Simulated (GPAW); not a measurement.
AlSn:

```xyz
2
Lattice="4.1981 0.0000 0.0000 -2.0991 3.6357 0.0000 0.0000 0.0000 3.3068" Properties=species:S:1:pos:R:3 pbc="T T T"
Sn    0.0000    2.4238    1.6534
Al    0.0000    0.0000    0.0000
```

The cell comes from a database or a generator and needn't be the stable form of this composition.

* Program: GPAW 26.7.0
* Task: relaxation of cell and atoms
* Functional: SCAN
* Dispersion: D3(BJ)
* Potentials or basis: GPAW PAW data sets (gpaw-data 1.2.1)
* Cutoff: 600 eV
* Basis: pw
* k mesh: 6 × 6 × 7
* Occupations: fermi-dirac, width 0.05 eV
* Spin: no spin polarisation

At the start: pressure -2.7 GPa; volume 25.24 Å³/atom.

Q: How do energy, volume and symmetry change on relaxing?

A: Over 12 steps the energy falls by 20.0 meV/atom and the volume is 24.16 Å³/atom (-4.3 %); space group P-6m2 (No. 187, to 0.05 Å).

The path:
```csv
step,energy change (eV),largest force (eV/Å),pressure (GPa),volume (Å³)
1,0.0000,0.0000,-2.68,50.47
2,-0.0093,0.0000,-2.34,50.15
3,-0.0242,0.0000,-1.70,49.56
4,-0.0372,0.0000,-0.69,48.80
5,-0.0388,0.0000,0.55,47.97
6,-0.0389,0.0000,0.53,47.99
7,-0.0391,0.0000,0.49,48.02
8,-0.0393,0.0000,0.42,48.06
9,-0.0395,0.0000,0.34,48.11
10,-0.0396,0.0000,0.25,48.18
11,-0.0398,0.0000,0.15,48.25
12,-0.0399,0.0000,0.04,48.32
```

Final structure:
```yaml
crystal:
  lattice:
    - [4.18368, 0.00000, 0.00000]
    - [-2.09184, 3.62318, 0.00000]
    - [0.00000, 0.00000, 3.18795]
  atoms:
    - { symbol: Sn, position: [0.33333, 0.66667, 0.50000] }
    - { symbol: Al, position: [0.00000, 0.00000, 0.00000] }
```

Caveat: the real-space grid changes only in steps as the cell moves; the PAW data sets were made with another functional, which shifts forces and pressure a little; pairwise dispersion overbinds metals, which lowers pressure and volume.

Run time: the SCAN+D3(BJ) cell relaxation behind this (2 atoms in its input) took 12 min on one thread of Arm Neoverse V1. The host was shared, so the time is rough.
